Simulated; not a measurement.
# C₂H₆Ga₃N: single points with varied inputs

How do the results and run time of C₂H₆Ga₃N respond when the settings are drawn wide?

The runs use an electronic-structure code, Gaussian basis; the settings change from run to run.

## 1. The molecule

The geometry comes from an earlier relaxation with PBE0-D4 in a triple-zeta def2 set; it is a stationary point, not always the lowest conformer.

SMILES `C=[C]1[GaH][NH][Ga]1[GaH2]`, 12 atoms, charge 0, spin multiplicity 1.

Atoms are counted from 1 here; the program's logs count them from 0.

Bond lengths: C1–C2 1.329 Å, C1–H7 1.091 Å, C1–H8 1.091 Å, C2–Ga3 1.976 Å, C2–Ga5 1.992 Å, Ga3–N4 1.855 Å, Ga3–H9 1.560 Å, N4–Ga5 1.863 Å, N4–H10 1.007 Å, Ga5–Ga6 2.456 Å, Ga6–H11 1.577 Å, Ga6–H12 1.577 Å. Angles: C2–C1–H7 122.7°, C2–C1–H8 122.8°, H7–C1–H8 114.5°, C1–C2–Ga3 135.9°, C1–C2–Ga5 135.8°, Ga3–C2–Ga5 88.2°, C2–Ga3–N4 88.3°, C2–Ga3–H9 143.0°, N4–Ga3–H9 128.7°, Ga3–N4–Ga5 95.9°, Ga3–N4–H10 132.2°, Ga5–N4–H10 131.9°, C2–Ga5–N4 87.6°, C2–Ga5–Ga6 142.8°, N4–Ga5–Ga6 129.6°, Ga5–Ga6–H11 121.7°, Ga5–Ga6–H12 121.7°, H11–Ga6–H12 116.6°.

## 2. r2SCAN0/def2-SVP

This run has high accuracy.

The input, in.yaml:

```yaml
crystal:
  periodic: [false, false, false]
  atoms:
    - {symbol: C, position_ang: [1.346348, -1.849805, 0.801209]}
    - {symbol: C, position_ang: [0.982457, -0.600375, 0.529267]}
    - {symbol: Ga, position_ang: [1.768081, 1.194259, 0.784079]}
    - {symbol: N, position_ang: [0.254742, 1.908903, -0.015400]}
    - {symbol: Ga, position_ang: [-0.594281, 0.277110, -0.313576]}
    - {symbol: Ga, position_ang: [-2.770128, -0.188363, -1.352992]}
    - {symbol: H, position_ang: [0.723313, -2.711202, 0.557581]}
    - {symbol: H, position_ang: [2.291377, -2.097573, 1.285741]}
    - {symbol: H, position_ang: [3.018652, 1.937745, 1.346121]}
    - {symbol: H, position_ang: [-0.018981, 2.856238, -0.220562]}
    - {symbol: H, position_ang: [-2.908191, -0.452492, -2.901066]}
    - {symbol: H, position_ang: [-4.093399, -0.274455, -0.500401]}
basis:
  gaussian: {orbitals: def2-SVP}
hamiltonian: {xc: {name: r2SCAN0}}
accuracy: high
```

Launch:

```console
$ dft run in.yaml --threads 2 --pin off --events-out ev --progress --plain --max-ram 22528MiB --backend cpu
```

The log of the run:

```text
Functional definition: r2SCAN0
  name "r2SCAN0"
  cite "Bursch, Neugebauer, Ehlert & Grimme, J. Chem. Phys. 156, 134105 (2022) doi:10.1063/5.0086040"
  cite "Furness, Kaplan, Ning, Perdew & Sun, J. Phys. Chem. Lett. 11, 8208 (2020) doi:10.1021/acs.jpclett.0c02405"
  cite "Furness, Kaplan, Ning, Perdew & Sun, J. Phys. Chem. Lett. 11, 9248 (2020) doi:10.1021/acs.jpclett.0c03077"
  parent r2scan
  parameter a = 0.25
  parameter k0 = 0.174
  parameter k1 = 0.065
  parameter a1 = 4.9479
  exchange = (1 - a)*r2scan_x(k0 = k0, k1 = k1, a1 = a1) + a*exact_x
  correlation = r2scan_c
3622 factors; integrals over basis functions are off by at most 4.5e-8 eV
mean field evaluation 1: about -160754.6485 eV, gradient 7.4e1 eV
mean field evaluation 2: about -160693.1919 eV, gradient 1.4e2 eV
mean field evaluation 4: about -160766.4733 eV, gradient 1.4e1 eV
mean field evaluation 8: about -160766.8777 eV, gradient 2.8e-1 eV
mean field evaluation 16: about -160767.0358 eV, gradient 5.5e-4 eV
mean field -160767.03583801 eV, -5908.0795952361 hartree, gradient 3.4e-8 eV, S^2 0.000000; 0 other end points of the search recorded, 0 dependent functions left out
reference -160767.03583894 eV, -5908.0795952704 hartree; 59, 59 occupied and 109, 109 virtual orbitals, 3622 factors
Total energy: -160767.03583894 eV, -5908.0795952704 hartree
```

Wall time 25 s (2 threads of AMD EPYC 7R13, shared host); peak memory 1.3 GiB.

## 3. LC-wPBE/aug-cc-pVDZ

Set apart from the defaults: finite nuclei, high accuracy.

Changes to in.yaml since step 2:

```diff
@@ -16,4 +16,4 @@
 basis:
-  gaussian: {orbitals: def2-SVP}
-hamiltonian: {xc: {name: r2SCAN0}}
+  gaussian: {orbitals: aug-cc-pVDZ, nuclear_model: gaussian}
+hamiltonian: {xc: {name: LC-wPBE}}
 accuracy: high
```

Launched as before.

The log of the run (excerpt; [...] marks lines left out):

```text
Functional definition: LC-wPBE
  name "LC-wPBE"
  cite "Vydrov & Scuseria, J. Chem. Phys. 125, 234109 (2006) doi:10.1063/1.2409292"
  cite "Heyd & Scuseria, J. Chem. Phys. 120, 7274 (2004) doi:10.1063/1.1668634"
  cite "Ernzerhof & Perdew, J. Chem. Phys. 109, 3313 (1998) doi:10.1063/1.476928"
  cite "Perdew, Burke & Ernzerhof, Phys. Rev. Lett. 77, 3865 (1996) doi:10.1103/PhysRevLett.77.3865"
  parent pbe
[...]
4568 factors; integrals over basis functions are off by at most 4.1e-9 eV
1367 factors; integrals over basis functions are off by at most 2.7e-9 eV
[...]
mean field -160769.13350249 eV, -5908.1566829838 hartree, gradient 4.5e-8 eV, S^2 0.000000; 0 other end points of the search recorded, 0 dependent functions left out
reference -160769.13350253 eV, -5908.1566829854 hartree; 59, 59 occupied and 172, 172 virtual orbitals, 4568 factors
Total energy: -160769.13350253 eV, -5908.1566829854 hartree
```

Run time: 36 s. Hardware: 2 threads of AMD EPYC 7R13, shared host; peak memory 2.4 GiB.

## 4. wB97X-V/x2c-TZVPPall

Options: charge -1, multiplicity 2, coordinates scaled by 1.25, the search for lower states set to light.

The input, in.yaml:

```yaml
crystal:
  periodic: [false, false, false]
  atoms:
    - {symbol: C, position_ang: [1.682935, -2.312256, 1.001512]}
    - {symbol: C, position_ang: [1.228071, -0.750469, 0.661584]}
    - {symbol: Ga, position_ang: [2.210101, 1.492823, 0.980099]}
    - {symbol: N, position_ang: [0.318428, 2.386129, -0.019250]}
    - {symbol: Ga, position_ang: [-0.742851, 0.346388, -0.391970]}
    - {symbol: Ga, position_ang: [-3.462660, -0.235454, -1.691240]}
    - {symbol: H, position_ang: [0.904141, -3.389003, 0.696976]}
    - {symbol: H, position_ang: [2.864221, -2.621967, 1.607176]}
    - {symbol: H, position_ang: [3.773315, 2.422181, 1.682651]}
    - {symbol: H, position_ang: [-0.023726, 3.570297, -0.275703]}
    - {symbol: H, position_ang: [-3.635239, -0.565614, -3.626333]}
    - {symbol: H, position_ang: [-5.116749, -0.343069, -0.625502]}
basis:
  gaussian: {orbitals: x2c-TZVPPall}
total_charge: -1
magnetization: {spin_polarized: true, initial_magnetization: 1}
hamiltonian: {xc: {name: wB97X-V}}
scf: {lower_state_search: light}
output: {forces: true}
```

Launch:

```console
$ dft run in.yaml --threads 2 --pin off --events-out ev --progress --plain --max-ram 22528MiB --backend cuda --devices 0, --max-vram 18GiB
```

The log of the run (excerpt; [...] marks lines left out):

```text
Functional definition: wB97X-V
  name "wB97X-V"
  cite "Mardirossian & Head-Gordon, Phys. Chem. Chem. Phys. 16, 9904 (2014) doi:10.1039/C3CP54374A"
  cite "Becke, J. Chem. Phys. 107, 8554 (1997) doi:10.1063/1.475007"
  cite "Vydrov & Van Voorhis, J. Chem. Phys. 133, 244103 (2010) doi:10.1063/1.3521275"
[...]
      + integral(e_c_pw_opposite_spin*poly(b97_u_opposite, cos0, cos1)) + vv10(b, c)
2069 factors; their error is unknown
476 factors; integrals over basis functions are off by at most 1.1e-5 eV
[...]
mean field -162326.06804559 eV, -5965.3729721146 hartree, gradient 9.0e-6 eV, S^2 0.920733; 6 other end points of the search recorded, 0 dependent functions left out
[...]
reference -162326.06804271 eV, -5965.3729720087 hartree; 60, 59 occupied and 261, 262 virtual orbitals, 2069 factors
Total energy: -162326.06804271 eV, -5965.3729720087 hartree
Relativity: scalar
[...]
Atom 2 at     2.210101     1.492823     0.980099 Å, force    -1.828522     0.379086    -0.930081 eV/Å
Atom 3 at     0.318428     2.386129    -0.019250 Å, force     0.092422     0.544745     0.005129 eV/Å
Atom 4 at    -0.742851     0.346388    -0.391970 Å, force     1.942281     1.599994     0.839927 eV/Å
Atom 5 at    -3.462660    -0.235454    -1.691240 Å, force    -1.055676    -0.160740    -0.509373 eV/Å
Atom 6 at     0.904141    -3.389003     0.696976 Å, force     2.581030     3.822717     0.990449 eV/Å
Atom 7 at     2.864221    -2.621967     1.607176 Å, force    -4.009667     1.067675    -2.057013 eV/Å
Atom 8 at     3.773315     2.422181     1.682651 Å, force    -1.473885    -0.837083    -0.665304 eV/Å
Atom 9 at    -0.023726     3.570297    -0.275703 Å, force     1.569091    -4.699454     1.121924 eV/Å
Atom 10 at    -3.635239    -0.565614    -3.626333 Å, force    -0.022939     0.230123     1.697717 eV/Å
Atom 11 at    -5.116749    -0.343069    -0.625502 Å, force     1.341349     0.025177    -1.065696 eV/Å
Dipole moment:     0.060999    -0.020008     0.031650 e Å
```

It took 13 s on 1 × H100 (card shared with other runs) with 2 threads of AMD EPYC 7R13, shared host; peak host memory 1.3 GiB.

Largest force 5.366 eV/Å, ⟨S²⟩ 0.921. The spin excess of 0.17 shows a contaminated determinant.

## 5. CAM-B3LYP/cc-pVTZ-DK

Set apart from the defaults: D3(BJ) with three-body dispersion.

The input, in.yaml:

```yaml
crystal:
  periodic: [false, false, false]
  atoms:
    - {symbol: C, position_ang: [1.346348, -1.849805, 0.801209]}
    - {symbol: C, position_ang: [0.982457, -0.600375, 0.529267]}
    - {symbol: Ga, position_ang: [1.768081, 1.194259, 0.784079]}
    - {symbol: N, position_ang: [0.254742, 1.908903, -0.015400]}
    - {symbol: Ga, position_ang: [-0.594281, 0.277110, -0.313576]}
    - {symbol: Ga, position_ang: [-2.770128, -0.188363, -1.352992]}
    - {symbol: H, position_ang: [0.723313, -2.711202, 0.557581]}
    - {symbol: H, position_ang: [2.291377, -2.097573, 1.285741]}
    - {symbol: H, position_ang: [3.018652, 1.937745, 1.346121]}
    - {symbol: H, position_ang: [-0.018981, 2.856238, -0.220562]}
    - {symbol: H, position_ang: [-2.908191, -0.452492, -2.901066]}
    - {symbol: H, position_ang: [-4.093399, -0.274455, -0.500401]}
basis:
  gaussian: {orbitals: cc-pVTZ-DK}
hamiltonian: {xc: {name: CAM-B3LYP}, dispersion: d3bjatm}
output: {forces: true}
```

Same command.

The log of the run (excerpt; [...] marks lines left out):

```text
Functional definition: CAM-B3LYP
  name "CAM-B3LYP"
  cite "Yanai, Tew & Handy, Chem. Phys. Lett. 393, 51 (2004) doi:10.1016/j.cplett.2004.06.011"
  cite "Iikura, Tsuneda, Yanai & Hirao, J. Chem. Phys. 115, 3540 (2001) doi:10.1063/1.1383587"
  cite "Becke, Phys. Rev. A 38, 3098 (1988) doi:10.1103/PhysRevA.38.3098"
  cite "Lee, Yang & Parr, Phys. Rev. B 37, 785 (1988) doi:10.1103/PhysRevB.37.785"
  cite "Vosko, Wilk & Nusair, Can. J. Phys. 58, 1200 (1980) doi:10.1139/p80-159"
[...]
  # Exact exchange under (alpha + beta erf(omega r))/r, Becke's under what is left of 1/r.
[...]
2071 factors; their error is unknown
489 factors; integrals over basis functions are off by at most 9.7e-6 eV
[...]
mean field -162360.08312648 eV, -5966.6230032812 hartree, gradient 2.0e-5 eV, S^2 0.000000; 0 other end points of the search recorded, 0 dependent functions left out
[...]
Atom 2 at     1.768081     1.194259     0.784079 Å, force     0.027375     0.108195     0.005665 eV/Å
Atom 3 at     0.254742     1.908903    -0.015400 Å, force     0.073553    -0.236176     0.053701 eV/Å
Atom 4 at    -0.594281     0.277110    -0.313576 Å, force    -0.034985     0.068393    -0.022364 eV/Å
Atom 5 at    -2.770128    -0.188363    -1.352992 Å, force    -0.045957    -0.033752    -0.020164 eV/Å
Atom 6 at     0.723313    -2.711202     0.557581 Å, force     0.059998     0.110024     0.021420 eV/Å
Atom 7 at     2.291377    -2.097573     1.285741 Å, force    -0.108297     0.042747    -0.056560 eV/Å
Atom 8 at     3.018652     1.937745     1.346121 Å, force    -0.238436    -0.143841    -0.107072 eV/Å
Atom 9 at    -0.018981     2.856238    -0.220562 Å, force     0.023780    -0.059088     0.016129 eV/Å
Atom 10 at    -2.908191    -0.452492    -2.901066 Å, force     0.027209     0.050922     0.258781 eV/Å
Atom 11 at    -4.093399    -0.274455    -0.500401 Å, force     0.224297     0.021358    -0.140048 eV/Å
Dipole moment:    -0.015064     0.031597    -0.009746 e Å
```

Run time: 4.2 s. Hardware: 1 × H100 (card shared with other runs) with 2 threads of AMD EPYC 7R13, shared host; peak host memory 1.1 GiB.

Largest force 0.298 eV/Å, dipole 0.17 D.

## 6. r2SCANh/cc-pVTZ-DK

Set apart from the defaults: D4 dispersion, high accuracy.

Changes to in.yaml since step 5:

```diff
@@ -17,3 +17,4 @@
   gaussian: {orbitals: cc-pVTZ-DK}
-hamiltonian: {xc: {name: CAM-B3LYP}, dispersion: d3bjatm}
+hamiltonian: {xc: {name: r2SCANh}, dispersion: d4}
+accuracy: high
 output: {forces: true}
```

Same command.

The log of the run (excerpt; [...] marks lines left out):

```text
Functional definition: r2SCANh
  name "r2SCANh"
  cite "Bursch, Neugebauer, Ehlert & Grimme, J. Chem. Phys. 156, 134105 (2022) doi:10.1063/5.0086040"
  cite "Furness, Kaplan, Ning, Perdew & Sun, J. Phys. Chem. Lett. 11, 8208 (2020) doi:10.1021/acs.jpclett.0c02405"
  cite "Furness, Kaplan, Ning, Perdew & Sun, J. Phys. Chem. Lett. 11, 9248 (2020) doi:10.1021/acs.jpclett.0c03077"
  parent r2scan
[...]
5216 factors; integrals over basis functions are off by at most 2.3e-8 eV
[...]
mean field -162345.99869270 eV, -5966.1054098866 hartree, gradient 3.4e-8 eV, S^2 0.000000; 0 other end points of the search recorded, 0 dependent functions left out
[...]
reference -162345.99869392 eV, -5966.1054099314 hartree; 59, 59 occupied and 244, 244 virtual orbitals, 5216 factors
Total energy: -162346.09745455 eV, -5966.1090393176 hartree
Relativity: scalar
[...]
Atom 2 at     1.768081     1.194259     0.784079 Å, force    -0.014786     0.043236    -0.010339 eV/Å
Atom 3 at     0.254742     1.908903    -0.015400 Å, force     0.085624    -0.209148     0.057663 eV/Å
Atom 4 at    -0.594281     0.277110    -0.313576 Å, force    -0.035911     0.047167    -0.021259 eV/Å
Atom 5 at    -2.770128    -0.188363    -1.352992 Å, force    -0.028069     0.014021    -0.014869 eV/Å
Atom 6 at     0.723313    -2.711202     0.557581 Å, force     0.043106     0.074454     0.015722 eV/Å
Atom 7 at     2.291377    -2.097573     1.285741 Å, force    -0.070843     0.029641    -0.037116 eV/Å
Atom 8 at     3.018652     1.937745     1.346121 Å, force    -0.232151    -0.122344    -0.105560 eV/Å
Atom 9 at    -0.018981     2.856238    -0.220562 Å, force     0.011169    -0.044036     0.008789 eV/Å
Atom 10 at    -2.908191    -0.452492    -2.901066 Å, force     0.026611     0.037832     0.260985 eV/Å
Atom 11 at    -4.093399    -0.274455    -0.500401 Å, force     0.224898     0.008078    -0.140296 eV/Å
Dipole moment:     0.005360     0.032632     0.000252 e Å
```

Wall time 15 s (1 × H100 (card shared with other runs) with 2 threads of AMD EPYC 7R13, shared host); peak host memory 1.5 GiB.

Largest force 0.283 eV/Å, dipole 0.16 D.

[end of part 1 of 2]
